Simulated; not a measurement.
**Sr2Ge2As: from a guess to a relaxed structure**

Where does this trial cell of Sr2Ge2As go when cell and atoms are let free?

Method: DFT PBE, scalar-relativistic, plane waves, PAW.

### 1 The starting structure

The structure is tetragonal, space group I4/mmm (No. 139). Conventional cell: a = 3.662 Å, b = 3.662 Å, c = 22.529 Å, α = 90.00°, β = 90.00°, γ = 90.00°. Sr (site symmetry 4mm) has 8 Sr at 3.39 to 3.66 Å and 4 Ge at 3.79 Å as nearest neighbours. Ge (site symmetry 4mm) is surrounded by 4 As at 3.14 Å and 5 Ge at 3.54 to 3.66 Å. As (site symmetry 4/mmm) has 8 Ge at 3.14 Å as nearest neighbours.

As a file:

```
Sr Ge As
1.0
    -1.83110    1.83110   11.26456
     1.83110   -1.83110   11.26456
     1.83110    1.83110  -11.26456
Sr Ge As
2 2 1
Cartesian
  0.0000 0.0000 17.9927
  0.0000 0.0000 4.5364
  0.0000 0.0000 13.0370
  0.0000 0.0000 9.4921
  0.0000 0.0000 0.0000
```

Recipe of the guess: species swapped into a database cell of Er2Mg2Ru (I4/mmm, No. 139), with Ge on the Er sites, Sr on the Mg sites and As on the Ru sites. The dimensions are guesses.

### 2 The guess as it stands, on a coarse mesh

The input, input.yaml:

```yaml
crystal:
  lattice:
    - [-1.83110152, 1.83110152, 11.26456346]
    - [1.83110152, -1.83110152, 11.26456346]
    - [1.83110152, 1.83110152, -11.26456346]
  atoms:
    - { symbol: Sr, position: [0.79864103, 0.79864103, 0.0] }
    - { symbol: Sr, position: [0.20135897, 0.20135897, 0.0] }
    - { symbol: Ge, position: [0.57867301, 0.57867301, 0.0] }
    - { symbol: Ge, position: [0.42132699, 0.42132699, 0.0] }
    - { symbol: As, position: [0.0, 0.0, 0.0] }
basis:
  ecutwfc: 420
kpoints:
  mp_grid: { grid: [6, 6, 6] }
hamiltonian:
  xc: pbe
scf:
  occupations: { method: gaussian, width: 0.1 }
  lower_state_search: "off"
output:
  forces: true
  stress: true
  eigenvalues: true
```

Run with:

```
dft run input.yaml --threads 1 --pin off --max-ram 2560MiB --backend cpu --events-out ev --progress --plain --runs-dir out
```

The program printed, shortened:

```text
[...]
SCF converged after 10 iterations
Free energy (F): -20531.885209 eV
[...]
E sigma→0 (E₀):  -20531.873824 eV
Entropy (-TS):   -0.022769 eV (-4.554 meV/atom)
Fermi energy:    7.766565 eV
[...]
--- Forces (eV/Å), atoms counted from 1 ---
  atom   1  Sr     0.00000000     0.00000000     2.73196234
  atom   2  Sr     0.00000000     0.00000000    -2.73196234
  atom   3  Ge     0.00000000     0.00000000    -0.51924511
  atom   4  Ge     0.00000000    -0.00000000     0.51924511
  atom   5  As    -0.00000000     0.00000000     0.00000000
[...]
--- Stress (GPa, compression-positive) ---
        0.597468       0.000000       0.000000
        0.000000       0.597468       0.000000
       -0.000000       0.000000      -2.648783
  P = ⅓ Tr σ = -0.4846 GPa (-4.846 kbar)
--- Band table (eV; the first three rows and the last of 30) ---
[...]
```

Run time: 17 s. Hardware: 1 thread of Intel Xeon Platinum 8259CL at 2.50GHz (Skylake/Cascade Lake), shared host; peak memory 0.51 GiB.

The probe gives pressure -0.5 GPa, largest force 2.73 eV/Å, gap on this mesh none (metal). A guess like this is first relaxed loosely on the coarse mesh.

### 3 Rough relaxation on the coarse mesh

input.yaml, as its differences from that of step 2:

```diff
@@ -24 +24,6 @@
   eigenvalues: true
+relax:
+  adjacent_minimum: "off"
+  f_tol: 0.04
+  max_steps: 70
+  cell: { stress_tol: 0.4 }
```

Run with:

```
dft run input.yaml --threads 1 --pin off --max-ram 2560MiB --backend cpu --events-out ev --progress --plain --runs-dir out
```

The program printed:

```text
Warning: RAYON_NUM_THREADS=1 ignored (pool sized by the plan → 1); use --threads N
basis.fft_grid_basis auto: the FFT boxes are laid along the combinations [[1, 0, 1], [0, 1, 1], [0, 0, 1]] of the cell's own vectors, 3.662, 3.662 and 11.558 Å long. The dense box has 25×25×80 points. Along the cell's own vectors, as sized, it would have 80×80×80, 10.24 times as many. Of the 16 symmetry operations that the crystal satisfies within crystal.symmetry.tolerance (time reversal apart; of a slab, those that keep its plane) the dense box along the cell's own vectors carries 16, and the one as laid loses 12 of those. basis.fft_grid_basis: typed keeps the cell's own vectors: state it where this run's energies or levels are differenced outside the engine with another run's, or held beside a run that keeps those vectors.
Engine: dft, x86_64-unknown-linux-gnu
Pseudopotentials: kind: paw
Pseudopotential: Sr, paw, valence charge 10, recommended cutoff 420 eV (normal), Sr.paw
Pseudopotential: Ge, paw, valence charge 14, recommended cutoff 420 eV (normal), Ge.paw
Pseudopotential: As, paw, valence charge 15, recommended cutoff 420 eV (normal), As.paw
Functional definition: PBE
  parameter kappa = 0.804
  parameter beta = 0.06672455060314922
  exchange = pbe_x(kappa = kappa, mu = beta*pi^2/3)
  correlation = pbe_c(beta = beta)
Crystal: 5 atoms, lattice volume = 151.077 Å³
Basis set: ecut = 420 eV, 2961 PW (Γ), FFT grids on a1+a3, a2+a3, a3, exchange–correlation on 50×50×160 points (8 copies of the dense FFT grid, shifted against one another)
Bands: 38, of which v1, the nominal top of the filled ones, is band 32 counted from 1 (31 counted from 0)
Symmetry: 16 space group operations
Space group: I4/mmm (ITA 139), of the structure as read, at distance tolerance 5.3e-5 Å
k-points: 30 of 216
Non-local potential: Sr, projectors of the file, l = 0: 3, l = 1: 2, l = 2: 2
Non-local potential: Ge, projectors of the file, l = 0: 2, l = 1: 2, l = 2: 3, l = 3: 1
Non-local potential: As, projectors of the file, l = 0: 2, l = 1: 2, l = 2: 3, l = 3: 1
PAW form: soft (Blöchl's): semilocal exchange-correlation on the pseudo side does not see the compensation charge
PAW one-centre angular grid: Sr, 110 points (default); XC on 64 Gauss nodes
PAW one-centre angular grid: Ge, 590 points (default); XC on 64 Gauss nodes
PAW one-centre angular grid: As, 590 points (default); XC on 64 Gauss nodes
Initial density: superposition of atomic densities (neutral atoms: chi_scale 0, normalization atom), corrected by the library's trained network
Initial wavefunctions: pseudopotential atomic-orbital guess
Functional: x = pbe(κ = 0.804, μ = 0.2195149727645171), c = pbe(β = 0.06672455060314922)
SCF iter   1: F=—  HF=-20531.973723 eV  |F-HF|=—  |Δ(HF+E_count)|=         —  Δρ=7.38e-3  dr2=1.95e0  ethr=1.77e-3  ⟨swp⟩=10.0  Hψ=5567  notcnv=0
preconditioner: auto → Kerker (q_TF=auto, 2.358 Å⁻¹)  [metal: Δε(μ)=0.019 eV  Ē_g=5.341 eV  σ=0.100 eV  W_gap=0.10  n_scr=32 (ndim 8)  ℏωp=12.5 eV  f_vac=0.000  D(μ)=6.30/eV (n_scr^D=60)]
SCF iter   2: F=—  HF=-20531.904337 eV  |F-HF|=—  |Δ(HF+E_count)|=   6.94e-2  Δρ=2.87e-3  dr2=3.15e-1  ethr=1.77e-3  ⟨swp⟩=1.0  Hψ=1380  notcnv=0
SCF iter   3: F=—  HF=-20531.888355 eV  |F-HF|=—  |Δ(HF+E_count)|=   1.60e-2  Δρ=1.34e-3  dr2=3.28e-2  ethr=5.00e-4  ⟨swp⟩=1.1  Hψ=1115  notcnv=0  defer=2
SCF iter   4: F=—  HF=-20531.885975 eV  |F-HF|=—  |Δ(HF+E_count)|=   2.38e-3  Δρ=7.84e-4  dr2=3.64e-3  ethr=5.21e-5  ⟨swp⟩=1.4  Hψ=1154  notcnv=0  defer=2
SCF iter   5: F=—  HF=-20531.885352 eV  |F-HF|=—  |Δ(HF+E_count)|=   6.23e-4  Δρ=2.92e-4  dr2=9.20e-4  ethr=5.77e-6  ⟨swp⟩=2.0  Hψ=2065  notcnv=0  defer=2
SCF iter   6: F=—  HF=-20531.885295 eV  |F-HF|=—  |Δ(HF+E_count)|=   5.64e-5  Δρ=1.12e-4  dr2=6.10e-5  ethr=1.46e-6  ⟨swp⟩=1.2  Hψ=1116  notcnv=0  defer=2
SCF iter   7: F=—  HF=-20531.885211 eV  |F-HF|=—  |Δ(HF+E_count)|=   8.40e-5  Δρ=5.02e-5  dr2=6.15e-6  ethr=9.68e-8  ⟨swp⟩=2.0  Hψ=1873  notcnv=0  defer=20
SCF iter   8: F=—  HF=-20531.885208 eV  |F-HF|=—  |Δ(HF+E_count)|=   2.80e-6  Δρ=1.88e-5  dr2=7.64e-7  ethr=9.76e-9  ⟨swp⟩=2.0  Hψ=1993  notcnv=0  defer=20
SCF iter   9: F=—  HF=-20531.885209 eV  |F-HF|=—  |Δ(HF+E_count)|=   2.86e-7  Δρ=4.34e-6  dr2=1.37e-7  ethr=1.59e-10  ⟨swp⟩=10.6  Hψ=5285  notcnv=0
SCF iter  10: F=-20531.885209 eV  HF=-20531.885209 eV  |F-HF|=8.01e-9  |Δ(HF+E_count)|=   6.61e-9  Δρ=1.19e-6  dr2=1.14e-8  ethr=1.59e-10  ⟨swp⟩=4.1  Hψ=3383  notcnv=0
SCF 1 converged in 10 iterations: F = -20531.885209 eV  dr2 = 1.14e-8
relax step   1: F+E_penalty+E_count = -20531.88520857 eV  Δ(F+E_penalty+E_count) = +0.000e0 eV  max|allowed force component| = 2.732e0 eV/Å  Δτ_max = 0.0000 Å  P = -0.485 GPa  Ω = 151.077 Å³  (10 SCF iters, dr2 threshold 1.00e-7 eV, accepted)
Crystal: 5 atoms, lattice volume = 150.448 Å³
Basis set: ecut = 420 eV, 2937 PW (Γ), FFT grids on a1+a3, a2+a3, a3, exchange–correlation on 50×50×160 points (8 copies of the dense FFT grid, shifted against one another)
Initial density: handed on by an earlier stage of this run
Initial wavefunctions: those handed on with the density
SCF iter   1: F=—  HF=-20533.298351 eV  |F-HF|=—  |Δ(HF+E_count)|=         —  Δρ=1.59e-2  dr2=7.35e0  ethr=3.10e-3  ⟨swp⟩=8.7  Hψ=4369  notcnv=0
preconditioner: auto → Kerker (q_TF=auto, 2.360 Å⁻¹)  [metal: Δε(μ)=0.061 eV  Ē_g=5.764 eV  σ=0.100 eV  W_gap=0.31  n_scr=32 (ndim 8)  ℏωp=12.5 eV  f_vac=0.000  D(μ)=5.54/eV (n_scr^D=44)]
SCF iter   2: F=—  HF=-20533.001999 eV  |F-HF|=—  |Δ(HF+E_count)|=   2.96e-1  Δρ=7.27e-3  dr2=8.05e-1  ethr=3.10e-3  ⟨swp⟩=1.0  Hψ=1380  notcnv=0  defer=6
SCF iter   3: F=—  HF=-20532.931845 eV  |F-HF|=—  |Δ(HF+E_count)|=   7.02e-2  Δρ=2.78e-3  dr2=8.76e-2  ethr=1.28e-3  ⟨swp⟩=2.4  Hψ=1301  notcnv=0  defer=21
SCF iter   4: F=—  HF=-20532.924366 eV  |F-HF|=—  |Δ(HF+E_count)|=   7.48e-3  Δρ=1.31e-3  dr2=5.19e-3  ethr=1.39e-4  ⟨swp⟩=2.0  Hψ=1816  notcnv=0  defer=27
SCF iter   5: F=—  HF=-20532.923451 eV  |F-HF|=—  |Δ(HF+E_count)|=   9.16e-4  Δρ=6.75e-4  dr2=1.22e-3  ethr=8.24e-6  ⟨swp⟩=2.0  Hψ=2154  notcnv=0  defer=27
SCF iter   6: F=—  HF=-20532.923309 eV  |F-HF|=—  |Δ(HF+E_count)|=   1.41e-4  Δρ=1.97e-4  dr2=1.34e-4  ethr=1.93e-6  ⟨swp⟩=2.0  Hψ=1333  notcnv=0  defer=27
SCF iter   7: F=—  HF=-20532.923277 eV  |F-HF|=—  |Δ(HF+E_count)|=   3.20e-5  Δρ=8.76e-5  dr2=1.36e-5  ethr=2.13e-7  ⟨swp⟩=2.1  Hψ=1909  notcnv=0  defer=27
SCF iter   8: F=—  HF=-20532.923272 eV  |F-HF|=—  |Δ(HF+E_count)|=   5.26e-6  Δρ=4.09e-5  dr2=3.76e-6  ethr=2.15e-8  ⟨swp⟩=2.0  Hψ=1856  notcnv=0  defer=27
SCF iter   9: F=—  HF=-20532.923272 eV  |F-HF|=—  |Δ(HF+E_count)|=   2.21e-7  Δρ=1.55e-5  dr2=8.79e-7  ethr=5.96e-9  ⟨swp⟩=2.0  Hψ=2051  notcnv=0  defer=27
SCF iter  10: F=-20532.923272 eV  HF=-20532.923272 eV  |F-HF|=1.48e-9  |Δ(HF+E_count)|=   2.07e-7  Δρ=3.47e-6  dr2=2.77e-8  ethr=7.94e-10  ⟨swp⟩=11.2  Hψ=5010  notcnv=0
SCF 2 converged in 10 iterations: F = -20532.923272 eV  dr2 = 2.77e-8
relax step   2: F+E_penalty+E_count = -20532.92327216 eV  Δ(F+E_penalty+E_count) = -1.038e0 eV  max|allowed force component| = 2.015e0 eV/Å  Δτ_max = 0.1968 Å  P = -1.007 GPa  Ω = 150.448 Å³  energy of the carried Pulay correction = +4.651e-5 eV  (10 SCF iters, dr2 threshold 5.00e-7 eV, accepted)
Crystal: 5 atoms, lattice volume = 147.913 Å³
Basis set: ecut = 420 eV, 2905 PW (Γ), FFT grids on a1+a3, a2+a3, a3, exchange–correlation on 50×50×160 points (8 copies of the dense FFT grid, shifted against one another)
SCF iter   1: F=—  HF=-20534.071729 eV  |F-HF|=—  |Δ(HF+E_count)|=         —  Δρ=1.27e-2  dr2=3.39e0  ethr=3.10e-3  ⟨swp⟩=8.3  Hψ=5552  notcnv=0
preconditioner: auto → Kerker (q_TF=auto, 2.367 Å⁻¹)  [metal: Δε(μ)=0.042 eV  Ē_g=5.919 eV  σ=0.100 eV  W_gap=0.23  n_scr=32 (ndim 8)  ℏωp=12.6 eV  f_vac=0.000  D(μ)=3.66/eV (n_scr^D=22)]
SCF iter   2: F=—  HF=-20533.886878 eV  |F-HF|=—  |Δ(HF+E_count)|=   1.85e-1  Δρ=7.06e-3  dr2=9.40e-1  ethr=3.10e-3  ⟨swp⟩=1.0  Hψ=1380  notcnv=0
SCF iter   3: F=—  HF=-20533.801856 eV  |F-HF|=—  |Δ(HF+E_count)|=   8.50e-2  Δρ=1.59e-3  dr2=1.45e-2  ethr=1.49e-3  ⟨swp⟩=2.8  Hψ=1333  notcnv=0  defer=11
SCF iter   4: F=—  HF=-20533.800044 eV  |F-HF|=—  |Δ(HF+E_count)|=   1.81e-3  Δρ=8.97e-4  dr2=1.91e-3  ethr=2.30e-5  ⟨swp⟩=2.0  Hψ=2199  notcnv=0  defer=27
SCF iter   5: F=—  HF=-20533.799402 eV  |F-HF|=—  |Δ(HF+E_count)|=   6.41e-4  Δρ=3.24e-4  dr2=2.24e-4  ethr=3.03e-6  ⟨swp⟩=2.0  Hψ=1996  notcnv=0  defer=27
SCF iter   6: F=—  HF=-20533.799420 eV  |F-HF|=—  |Δ(HF+E_count)|=   1.79e-5  Δρ=1.10e-4  dr2=4.08e-5  ethr=3.55e-7  ⟨swp⟩=2.0  Hψ=1849  notcnv=0  defer=28
SCF iter   7: F=—  HF=-20533.799413 eV  |F-HF|=—  |Δ(HF+E_count)|=   7.02e-6  Δρ=5.34e-5  dr2=9.07e-6  ethr=6.48e-8  ⟨swp⟩=2.0  Hψ=1991  notcnv=0  defer=28
SCF iter   8: F=—  HF=-20533.799412 eV  |F-HF|=—  |Δ(HF+E_count)|=   1.43e-6  Δρ=2.09e-5  dr2=9.45e-7  ethr=1.44e-8  ⟨swp⟩=2.0  Hψ=1977  notcnv=0  defer=28
SCF iter   9: F=-20533.799412 eV  HF=-20533.799412 eV  |F-HF|=5.56e-9  |Δ(HF+E_count)|=   2.35e-7  Δρ=4.48e-6  dr2=4.33e-8  ethr=7.94e-10  ⟨swp⟩=11.8  Hψ=5618  notcnv=0
SCF 3 converged in 9 iterations: F = -20533.799412 eV  dr2 = 4.33e-8
relax step   3: F+E_penalty+E_count = -20533.79941211 eV  Δ(F+E_penalty+E_count) = -8.761e-1 eV  max|allowed force component| = 1.244e0 eV/Å  Δτ_max = 0.1995 Å  P = -1.148 GPa  Ω = 147.913 Å³  energy of the carried Pulay correction = +2.359e-4 eV  (9 SCF iters, dr2 threshold 5.00e-7 eV, accepted)
[... 14 lines left out ...]
relax step   4: F+E_penalty+E_count = -20534.72142555 eV  Δ(F+E_penalty+E_count) = -9.220e-1 eV  max|allowed force component| = 9.553e-1 eV/Å  Δτ_max = 0.1945 Å  P = +0.034 GPa  Ω = 143.829 Å³  energy of the carried Pulay correction = +5.479e-4 eV  (9 SCF iters, dr2 threshold 5.00e-7 eV, accepted)
[... 14 lines left out ...]
relax step   5: F+E_penalty+E_count = -20535.10619670 eV  Δ(F+E_penalty+E_count) = -3.848e-1 eV  max|allowed force component| = 1.346e0 eV/Å  Δτ_max = 0.1781 Å  P = +1.829 GPa  Ω = 141.830 Å³  energy of the carried Pulay correction = +7.037e-4 eV  (10 SCF iters, dr2 threshold 5.00e-7 eV, accepted)
[... 13 lines left out ...]
relax step   6: F+E_penalty+E_count = -20535.29945321 eV  Δ(F+E_penalty+E_count) = -1.933e-1 eV  max|allowed force component| = 3.354e-1 eV/Å  Δτ_max = 0.1815 Å  P = +1.928 GPa  Ω = 141.650 Å³  energy of the carried Pulay correction = +7.178e-4 eV  (9 SCF iters, dr2 threshold 5.00e-7 eV, accepted)
[... 12 lines left out ...]
relax step   7: F+E_penalty+E_count = -20535.36018257 eV  Δ(F+E_penalty+E_count) = -6.073e-2 eV  max|allowed force component| = 3.725e-2 eV/Å  Δτ_max = 0.0129 Å  P = +0.258 GPa  Ω = 146.082 Å³  energy of the carried Pulay correction = +3.747e-4 eV  (7 SCF iters, dr2 threshold 5.00e-7 eV, accepted)
Basis set: ecut = 420 eV, 2893 PW (Γ), FFT grids on a1+a3, a2+a3, a3, exchange–correlation on 54×54×144 points (8 copies of the dense FFT grid, shifted against one another)
Initial wavefunctions: pseudopotential atomic-orbital guess (no wavefunctions were taken with the density)
iter 1 solved again at ethr=3.00e-6 eV; its pass at ethr=3.10e-3 eV (dr2=1.89e-3 eV) is discarded
SCF iter   1: F=—  HF=-20535.348685 eV  |F-HF|=—  |Δ(HF+E_count)|=         —  Δρ=1.13e-3  dr2=4.51e-5  ethr=3.00e-6  ⟨swp⟩=3.0  Hψ=8072  notcnv=0
preconditioner: auto → Kerker (q_TF=auto, 2.371 Å⁻¹)  [metal: Δε(μ)=0.038 eV  Ē_g=6.265 eV  σ=0.100 eV  W_gap=0.21  n_scr=34 (ndim 8)  ℏωp=12.7 eV  f_vac=0.000  D(μ)=4.11/eV (n_scr^D=22)]
SCF iter   2: F=—  HF=-20535.357785 eV  |F-HF|=—  |Δ(HF+E_count)|=   9.10e-3  Δρ=5.74e-4  dr2=1.13e-5  ethr=7.16e-8  ⟨swp⟩=2.0  Hψ=1667  notcnv=0
SCF iter   3: F=—  HF=-20535.360818 eV  |F-HF|=—  |Δ(HF+E_count)|=   3.03e-3  Δρ=6.41e-5  dr2=2.92e-7  ethr=1.79e-8  ⟨swp⟩=2.1  Hψ=1835  notcnv=0
SCF iter   4: F=—  HF=-20535.360858 eV  |F-HF|=—  |Δ(HF+E_count)|=   3.97e-5  Δρ=6.19e-6  dr2=6.30e-8  ethr=4.63e-10  ⟨swp⟩=2.0  Hψ=2023  notcnv=0
SCF iter   5: F=—  HF=-20535.360858 eV  |F-HF|=—  |Δ(HF+E_count)|=   6.93e-8  Δρ=2.36e-6  dr2=1.81e-8  ethr=9.99e-11  ⟨swp⟩=2.0  Hψ=1827  notcnv=0
SCF iter   6: F=-20535.360858 eV  HF=-20535.360858 eV  |F-HF|=1.60e-9  |Δ(HF+E_count)|=  5.78e-10  Δρ=8.14e-7  dr2=2.46e-9  ethr=5.08e-12  ⟨swp⟩=4.3  Hψ=5668  notcnv=0
SCF 8 converged in 6 iterations: F = -20535.360858 eV  dr2 = 2.46e-9
relax step   8: F+E_penalty+E_count = -20535.36085810 eV  Δ(F+E_penalty+E_count) = -6.755e-4 eV  max|allowed force component| = 3.690e-2 eV/Å  Δτ_max = 0.0000 Å  P = +0.275 GPa  Ω = 146.082 Å³  stress off target by 3.69e-1 GPa  SCF on the basis re-selected at this cell (its energy is not comparable with the rows above)  (6 SCF iters)
basis re-selected at this cell: Δ(F+E_penalty+E_count) = -6.755e-4 eV, ΔP = +0.016 GPa vs the last step (what re-selecting the basis moved, of the pressure what is left beyond the Pulay correction that the steps carried, after the strain that the cell walked since its last selection, with what the two solves' SCF thresholds leave and, on support functions, any second-order correction that the steps lacked; it is no measure of the basis error at this ecutwfc). The dense FFT grid was sized anew with the basis: this SCF ran on 27×27×72 points, the steps before it on 25×25×80, so part of this shift can come from that change (see relax.cell in the input reference). This SCF's stress stands 3.69e-1 GPa from its target on what of the cell is left free (relax.cell.stress_tol is 4.00e-1 GPa) and its largest allowed force component is 3.69e-2 eV/Å (relax.f_tol is 4.00e-2 eV/Å): within both
SCF converged after 6 iterations
Free energy (F): -20535.360858 eV
Harris-Foulkes:  -20535.360858 eV  (|F-HF|=1.60e-9)
Internal energy: -20535.340275 eV  (E = F + TS)
E sigma→0 (E₀):  -20535.350567 eV
Entropy (-TS):   -0.020583 eV (-4.117 meV/atom)
Fermi energy:    8.338015 eV
--- Per-component energies (eV) ---
  E_band       = -762.300377
  E_kinetic    = 811.829949
  E_local      = -11284.794872  (includes V_loc(G=0)·N_el)
  E_nonlocal   = 565.857106
  E_hartree    = 5070.604398
  E_xc         = -575.558044
  E_vxc        = -530.522573  (∫ρ·V_xc dr)
  E_paw        = -11259.102151  (= ΣΔE_a)
  E_vpaw       = -465.878260  (= ΣTr[D̂ρ^β])
  E_aug_tail   = 0.000678  (compensation charges beyond the density's cutoff)
  E_ewald      = -3864.177340
  E_smearing   = -0.020583  (= −TS)
  E_closure    = -0.000000  (closes the sum)
  Σ components = -20535.360858   (vs F -20535.360858, Δ=0.00e0)
--- Forces (eV/Å), atoms counted from 1 ---
  atom   1  Sr     0.00000000    -0.00000000    -0.00869660
  atom   2  Sr     0.00000000     0.00000000     0.00869660
  atom   3  Ge    -0.00000000     0.00000000     0.03689633
  atom   4  Ge    -0.00000000     0.00000000    -0.03689633
  atom   5  As    -0.00000000     0.00000000     0.00000000
  max |Σ_I F_I| component: 1.39e-17 eV/Å
--- Stress (GPa, compression-positive) ---
        0.227631       0.000000      -0.000000
        0.000000       0.227631      -0.000000
        0.000000      -0.000000       0.369457
  P = ⅓ Tr σ = 0.2749 GPa (2.749 kbar)
--- Band table (eV; the first three rows and the last of 30) ---
  k-point 0: bands = ["-27.6208", "-27.6127", "-27.5118", "-27.5111", "-27.4372", "-27.4372", "-27.4181", "-16.3548", "-16.2912", "-16.2886", "-16.2832", "-16.2832", "-16.2784", "-16.2766", "-16.1869", "-16.1869", "-16.1119", "-9.6931", "-9.5922", "-9.5674", "-9.5674", "-9.5514", "-9.5514", "-4.3214", "0.3464", "1.3810", "4.7594", "5.8792", "5.8792", "6.6379", "7.7451", "9.2680", "9.3564", "9.5350", "9.7138", "9.7138", "11.2680", "12.2882"]
  k-point 1: bands = ["-27.6115", "-27.6046", "-27.5113", "-27.5111", "-27.4374", "-27.4373", "-27.4177", "-16.3539", "-16.2904", "-16.2883", "-16.2839", "-16.2838", "-16.2777", "-16.2759", "-16.1873", "-16.1871", "-16.1105", "-9.6597", "-9.6444", "-9.6310", "-9.6292", "-9.6115", "-9.5702", "-3.8467", "0.4490", "0.7488", "4.8675", "4.9230", "6.3389", "7.6477", "8.2031", "8.3645", "8.4710", "9.3626", "9.8976", "10.1048", "11.0085", "11.6732"]
  k-point 2: bands = ["-27.5931", "-27.5887", "-27.5119", "-27.5098", "-27.4376", "-27.4376", "-27.4170", "-16.3523", "-16.2943", "-16.2856", "-16.2853", "-16.2823", "-16.2801", "-16.2708", "-16.1881", "-16.1879", "-16.1080", "-9.7633", "-9.7557", "-9.7458", "-9.7296", "-9.5923", "-9.5590", "-2.5819", "-0.7080", "1.6165", "3.6132", "5.2593", "5.6175", "5.9250", "7.2707", "8.3177", "8.8728", "9.3918", "9.8460", "10.0217", "10.5214", "12.0329"]
  k-point 29: bands = ["-27.6182", "-27.6153", "-27.5118", "-27.5110", "-27.4372", "-27.4372", "-27.4181", "-16.3548", "-16.2912", "-16.2886", "-16.2832", "-16.2832", "-16.2784", "-16.2766", "-16.1869", "-16.1869", "-16.1119", "-9.6755", "-9.6108", "-9.5677", "-9.5677", "-9.5511", "-9.5511", "-4.3146", "0.2982", "1.3902", "5.2783", "5.8768", "5.8768", "6.0306", "7.4244", "9.1660", "9.6933", "9.7638", "9.7638", "9.9144", "11.3890", "12.0239"]
--- Relaxed structure (7 steps of the walk, 7 accepted, 1 SCFs on fresh bases) ---
  F+E_penalty+E_count = -20535.36085810 eV   max|allowed force component| = 3.690e-2 eV/Å   (the final SCF, on the basis selected at the relaxed cell)
  cell:  # Å, volume = 146.0817 Å³
    - [-1.9394296697793059, 1.9394296697793059, 9.709295353730754]
    - [1.9394296697793059, -1.9394296697793059, 9.709295353730754]
    - [1.9394296697793059, 1.9394296697793059, -9.709295353730754]
  atoms:
    - { symbol: Sr, position: [0.8399934710163997, 0.8399934710163997, 3.040414326236054e-34] }
    - { symbol: Sr, position: [0.16000652898360077, 0.16000652898360077, -8.922631352178906e-35] }
    - { symbol: Ge, position: [0.5627341265373924, 0.5627341265373924, 4.0622940002972736e-35] }
    - { symbol: Ge, position: [0.43726587346260765, 0.43726587346260765, 4.714678683091695e-36] }
    - { symbol: As, position: [-5.5439383298716e-19, -5.5439383298716e-19, 1.8780161318797621e-34] }
```

Run time: 2.2 min. Hardware: 1 thread of Intel Xeon Platinum 8259CL at 2.50GHz (Skylake/Cascade Lake), shared host; peak memory 0.54 GiB.

Relaxation path:

| step | energy from step 1 (eV/cell) | largest force component (eV/Å) | pressure (GPa) | volume (Å³) |
| --- | --- | --- | --- | --- |
| 1 | 0.0000 | 2.7320 | -0.48 | 151.08 |
| 2 | -1.0381 | 2.0148 | -1.01 | 150.45 |
| 3 | -1.9142 | 1.2444 | -1.15 | 147.91 |
| 4 | -2.8362 | 0.9553 | 0.03 | 143.83 |
| 5 | -3.2210 | 1.3463 | 1.83 | 141.83 |
| 6 | -3.4142 | 0.3354 | 1.93 | 141.65 |
| 7 | -3.4750 | 0.0372 | 0.26 | 146.08 |
| 8 | -3.4756 | 0.0369 | 0.27 | 146.08 |

Step 1 is the start. Step 8 repeats the geometry before it on a plane-wave basis chosen anew for that cell, so its energy need not be comparable with the rows above.

Lengths and angles in the start's conventional setting:

|  | before | after | change |
| --- | --- | --- | --- |
| a (Å) | 3.662 | 3.879 | +5.9 % |
| b (Å) | 3.662 | 3.879 | +5.9 % |
| c (Å) | 22.529 | 19.419 | -13.8 % |
| volume (Å³/atom) | 30.22 | 29.22 | -3.3 % |
| shortest distance (Å) | 3.138 | 2.436 | -22.4 % |
| space group (0.01 Å) | I4/mmm | I4/mmm | same |

Forces and stress were held to the start's 16 operations: a distortion of lower symmetry was not tested.

(Continued in part 2 of 3.)
